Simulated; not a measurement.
**GaSi (quartet): one geometry, many settings at distance Si1–Ga2 = 2.418 Å**

What do other methods and options give for GaSi (quartet) at this geometry, and how long do they take?

The runs use an electronic-structure code, Gaussian basis; the settings change from run to run.

23 further runs of the same task are left out: 2 for a known fault of the program, 18 that didn't finish, 3 set aside as unsound or not needed. Runs told in other sessions of the task aren't counted.

### 1 The system

The geometry derives from a PBE0/def2-TZVP stationary point (not a proven minimum). One bond is set to the value named and the two fragments are kept rigid. No spin-orbit coupling is included. The filled d shell of Ga may be among the frozen orbitals whatever the setting's name suggests.

2 atoms, charge 0, spin multiplicity 4.

Atoms are counted from 1 here; the program's logs count them from 0.

Bond lengths: Si1–Ga2 2.418 Å.

### 2 CCSD(T) on UHF/cc-pVDZ

Input file in.yaml:

```yaml
crystal:
  periodic: [false, false, false]
  atoms:
    - {symbol: Si, position_ang: [0.000000, 0.000000, 0.000000]}
    - {symbol: Ga, position_ang: [0.000000, 0.000000, 2.418100]}
basis:
  gaussian: {orbitals: cc-pVDZ}
magnetization: {spin_polarized: true, initial_magnetization: 3}
correlation: {method: ccsd_t, electrons: all, diis_vectors: 12}
scf: {omitted_lower_state_checks: [cluster_reference]}
```

Started as:

```
dft run in.yaml --threads 1 --pin off --events-out ev --progress --plain --max-ram 2393MiB
```

Log:

```text
Functional definition: HF
  name "HF"
  cite "Fock, Z. Phys. 61, 126 (1930) doi:10.1007/BF01340294"
  parent pbe
  exchange = exact_x
  correlation = 0
these checks for a lower state are left out or cut short: cluster_reference
509 factors; integrals over basis functions are off by at most 6.8e-4 eV
mean field evaluation 1: about -60193.7527 eV, gradient 5.0e0 eV
mean field evaluation 2: about -60193.8036 eV, gradient 5.1e0 eV
mean field evaluation 4: about -60194.2130 eV, gradient 8.8e-1 eV
mean field evaluation 8: about -60194.2354 eV, gradient 7.3e-3 eV
mean field evaluation 16: about -60193.9969 eV, gradient 1.6e0 eV
mean field -60194.23539736 eV, -2212.0973497348 hartree, gradient 2.8e-6 eV, S^2 3.765552; 2 other end points of the search recorded, 0 dependent functions left out
reference -60194.23539736 eV, -2212.0973497348 hartree; 24, 21 occupied and 21, 24 virtual orbitals, 509 factors
second order -3.50883062 eV of doubles, -0.00000000 eV of singles
cycle   1  -3.97523675 eV  change   -4.7e-1 eV  update   8.3e-2
cycle   2  -4.22278206 eV  change   -2.5e-1 eV  update   3.4e-2
cycle   3  -4.25065734 eV  change   -2.8e-2 eV  update   1.6e-2
cycle   4  -4.25546362 eV  change   -4.8e-3 eV  update   8.3e-3
cycle   5  -4.25509245 eV  change    3.7e-4 eV  update   3.9e-3
cycle   6  -4.25528621 eV  change   -1.9e-4 eV  update   1.5e-3
cycle   7  -4.25544482 eV  change   -1.6e-4 eV  update   6.2e-4
cycle   8  -4.25564739 eV  change   -2.0e-4 eV  update   2.5e-4
cycle   9  -4.25557812 eV  change    6.9e-5 eV  update   9.0e-5
cycle  10  -4.25556718 eV  change    1.1e-5 eV  update   2.9e-5
perturbative correction -0.20564037 eV, -0.0075571440 hartree
Total energy: -60198.69660490 eV, -2212.2612960880 hartree
Checks for a lower state left out: cluster_reference
```

Run time: 4.4 s. Hardware: 1 thread of Arm Neoverse V1, shared host.

From the report: ⟨S²⟩ of the determinant 3.766 (pure quartet: 3.75); correlation -4.4612 eV; T1 0.012; largest double amplitude 0.08.

### 3 BCCD on UHF/6-31G*

Input file in.yaml:

```yaml
crystal:
  periodic: [false, false, false]
  atoms:
    - {symbol: Si, position_ang: [0.000000, 0.000000, 0.000000]}
    - {symbol: Ga, position_ang: [0.000000, 0.000000, 2.418100]}
basis:
  gaussian: {orbitals: "6-31G*"}
magnetization: {spin_polarized: true, initial_magnetization: 3}
correlation: {method: bccd, electrons: valence}
output: {forces: true}
```

Same command.

Log (excerpt; [...] marks lines left out):

```text
Functional definition: HF
  name "HF"
  cite "Fock, Z. Phys. 61, 126 (1930) doi:10.1007/BF01340294"
  parent pbe
[...]
476 factors; integrals over basis functions are off by at most 8.2e-4 eV
[...]
mean field -60187.01379314 eV, -2211.8319606746 hartree, gradient 1.3e-6 eV, S^2 3.765504; 3 other end points of the search recorded, 0 dependent functions left out
determinant -60187.01379314 eV, -2211.8319606746 hartree, with singles and doubles -60194.90438928 eV, -2212.1219347344 hartree
determinant -60184.75034396 eV, -2211.7487804516 hartree, with singles and doubles -60192.32395086 eV, -2212.0271053716 hartree
14 core orbitals not correlated: weight in the atoms' cores, before any rotation towards them, 1.000 or more for the frozen orbitals, at most 0.000 for the correlated occupied ones
reference -60187.01379314 eV, -2211.8319606746 hartree; 10, 7 occupied and 30, 33 virtual orbitals, 476 factors
second order -7.70964879 eV of doubles, -0.00000000 eV of singles
cycle   1  -7.85756843 eV  change    3.3e-2 eV  update   1.5e-2
[...]
cycle  13  -7.84994121 eV  change    1.5e-8 eV  update   2.8e-7
[...]
Total energy: -60194.86373435 eV, -2212.1204406933 hartree
Atom 0 at     0.000000     0.000000     0.000000 Å, force    -0.000000     0.000000    -0.141019 eV/Å
Atom 1 at     0.000000     0.000000     2.418100 Å, force    -0.000000     0.000000     0.141019 eV/Å
Dipole moment:     0.000000    -0.000000     0.247840 e Å
```

Run time: 9.5 s. Hardware: 1 thread of Arm Neoverse V1, shared host.

From the report: ⟨S²⟩ of the determinant 3.766 (pure quartet: 3.75); correlation -7.8499 eV; largest double amplitude 0.07.

### 4 CISD/cc-pVDZ

Input file in.yaml:

```yaml
crystal:
  periodic: [false, false, false]
  atoms:
    - {symbol: Si, position_ang: [0.000000, 0.000000, 0.000000]}
    - {symbol: Ga, position_ang: [0.000000, 0.000000, 2.418100]}
basis:
  gaussian: {orbitals: cc-pVDZ, fitting: {mean_field: def2-universal-jkfit}}
magnetization: {spin_polarized: false, initial_magnetization: 3}
correlation: {active_space: {ras: {orbitals: [2, 3, 21], electrons: 7, max_holes: 2, max_particles: 2}, fixed_orbitals: true}}
output: {forces: true}
```

Launched as before.

Log:

```text
Functional definition: HF
  name "HF"
  cite "Fock, Z. Phys. 61, 126 (1930) doi:10.1007/BF01340294"
  parent pbe
  exchange = exact_x
  correlation = 0
394 factors; integrals over basis functions are off by at most 5.7e-2 eV
mean field evaluation 1: about -60193.8584 eV, gradient 4.1e0 eV
mean field evaluation 2: about -60194.0903 eV, gradient 1.8e0 eV
mean field evaluation 4: about -60194.1492 eV, gradient 3.1e-1 eV
mean field evaluation 8: about -60194.1571 eV, gradient 1.2e-6 eV
mean field -60194.15707425 eV, -2212.0944714135 hartree, gradient 1.2e-6 eV, S^2 3.750000; 0 other end points of the search recorded, 0 dependent functions left out
reference -60194.15707425 eV, -2212.0944714135 hartree; 24, 21 occupied and 21, 24 virtual orbitals, 394 factors
state -60197.51661317 eV, -2212.2179321918 hartree
the calculation of the forces begins
Total energy: -60197.51661317 eV, -2212.2179321918 hartree
Atom 0 at     0.000000     0.000000     0.000000 Å, force     0.000000    -0.000000    -0.392274 eV/Å
Atom 1 at     0.000000     0.000000     2.418100 Å, force    -0.000000     0.000000     0.392274 eV/Å
Dipole moment:     0.000000     0.000000     0.296440 e Å
```

Wall time 2 s (1 thread of Arm Neoverse V1, shared host).

From the report: 6,478 determinants.

### 5 CCSDT(Q) on ROHF/6-31G*

Input file in.yaml:

```yaml
crystal:
  periodic: [false, false, false]
  atoms:
    - {symbol: Si, position_ang: [0.000000, 0.000000, 0.000000]}
    - {symbol: Ga, position_ang: [0.000000, 0.000000, 2.418100]}
basis:
  gaussian: {orbitals: "6-31G*"}
magnetization: {spin_polarized: false, initial_magnetization: 3}
correlation: {method: ccsdt_q, electrons: outside_noble_gas}
accuracy: high
```

Same command.

Log (excerpt; [...] marks lines left out):

```text
Functional definition: HF
  name "HF"
  cite "Fock, Z. Phys. 61, 126 (1930) doi:10.1007/BF01340294"
  parent pbe
[...]
861 factors; integrals over basis functions are off by at most 4.6e-9 eV
[...]
mean field -60186.93666419 eV, -2211.8291262379 hartree, gradient 1.8e-8 eV, S^2 3.750000; 3 other end points of the search recorded, 0 dependent functions left out
[...]
determinant -60186.93666419 eV, -2211.8291262379 hartree, with singles and doubles -60190.27152025 eV, -2211.9516799379 hartree
determinant -60184.55836157 eV, -2211.7417252288 hartree, with singles and doubles -60187.67224073 eV, -2211.8561581775 hartree
determinant -60184.43946260 eV, -2211.7373557724 hartree, with singles and doubles -60187.79737806 eV, -2211.8607568893 hartree
determinant -60183.71083371 eV, -2211.7105791544 hartree, with singles and doubles -60187.39661575 eV, -2211.8460291463 hartree
19 core orbitals not correlated: weight in the atoms' cores, before any rotation towards them, 0.999 or more for the frozen orbitals, at most 0.001 for the correlated occupied ones
reference -60186.93666419 eV, -2211.8291262379 hartree; 5, 2 occupied and 30, 33 virtual orbitals, 861 factors
second order -2.57530693 eV of doubles, -0.03496906 eV of singles
cycle   1  -3.08954735 eV  change   -4.8e-1 eV  update   8.9e-2
[...]
cycle  25  -3.51709980 eV  change   3.8e-10 eV  update  4.2e-10
perturbative correction -0.00901974 eV, -0.0003314694 hartree
Total energy: -60190.46278372 eV, -2211.9587087408 hartree
```

Wall time 17 s (1 thread of Arm Neoverse V1, shared host).

From the report: correlation -3.5261 eV; T1 0.044; largest double amplitude 0.09.

### 6 MP2 on UHF/6-31G

Input file in.yaml:

```yaml
crystal:
  periodic: [false, false, false]
  atoms:
    - {symbol: Si, position_ang: [0.000000, 0.000000, 0.000000]}
    - {symbol: Ga, position_ang: [0.000000, 0.000000, 2.418100]}
basis:
  gaussian: {orbitals: 6-31G}
magnetization: {spin_polarized: true, initial_magnetization: 3}
correlation: {method: mp2, electrons: all}
scf: {lower_state_search: full}
```

Launched as before.

Log:

```text
Functional definition: HF
  name "HF"
  cite "Fock, Z. Phys. 61, 126 (1930) doi:10.1007/BF01340294"
  parent pbe
  exchange = exact_x
  correlation = 0
390 factors; integrals over basis functions are off by at most 2.8e-4 eV
mean field evaluation 1: about -60184.9663 eV, gradient 5.1e0 eV
mean field evaluation 2: about -60184.9846 eV, gradient 5.1e0 eV
mean field evaluation 4: about -60185.4157 eV, gradient 1.2e0 eV
mean field evaluation 8: about -60185.4604 eV, gradient 1.7e-1 eV
mean field evaluation 16: about -60185.4638 eV, gradient 1.5e-6 eV
mean field evaluation 32: about -60185.3601 eV, gradient 1.3e0 eV
mean field evaluation 64: about -60184.9587 eV, gradient 2.7e0 eV
mean field evaluation 96: about -60185.4638 eV, gradient 1.5e-6 eV
mean field -60185.46379286 eV, -2211.7749992150 hartree, gradient 1.5e-6 eV, S^2 3.766402; 6 other end points of the search recorded, 0 dependent functions left out
reference -60185.46379286 eV, -2211.7749992150 hartree; 24, 21 occupied and 18, 21 virtual orbitals, 390 factors
second order -7.34122445 eV of doubles, -0.00000000 eV of singles
Total energy: -60192.80501731 eV, -2212.0447842376 hartree
```

It took 1.2 s on 1 thread of Arm Neoverse V1, shared host.

From the report: ⟨S²⟩ of the determinant 3.766 (pure quartet: 3.75).

### 7 All runs side by side

Where basis and cores are those of an earlier FCI/cc-pVDZ run (-60197.8586 eV), and the records show the same count of frozen orbitals and kind of state, the miss against it is given; a blank cell means that this couldn't be shown.

| level | correlated | functions | energy (eV) | from FCI (meV) | time |
| --- | --- | --- | --- | --- | --- |
| CCSD(T) on UHF/cc-pVDZ | all | 45 | -60198.6966 |  | 4.4 s |
| BCCD on UHF/6-31G* | valence | 54 | -60194.8637 |  | 9.5 s |
| CISD/cc-pVDZ | outside noble gas | 45 | -60197.5166 | 342.0 | 2 s |
| CCSDT(Q) on ROHF/6-31G* | outside noble gas | 54 | -60190.4628 |  | 17 s |
| MP2 on UHF/6-31G | all | 42 | -60192.8050 |  | 1.2 s |

### 8 Results

```
quantity                          value
    runs                              5
quickest        MP2 on UHF/6-31G, 1.2 s
 slowest  CCSDT(Q) on ROHF/6-31G*, 17 s
```

**Reading.** Total energies in different bases, with other cores or another treatment of relativity can't be set against each other. «valence» and «outside noble gas» are the program's key words; the logs give how many orbitals each freezes, and for Ga to Kr the 3d shell needn't follow the word's plain sense. CCSDT(Q) on ROHF/6-31G* took 14 times as long as MP2 on UHF/6-31G; the jobs differ in more than the method.
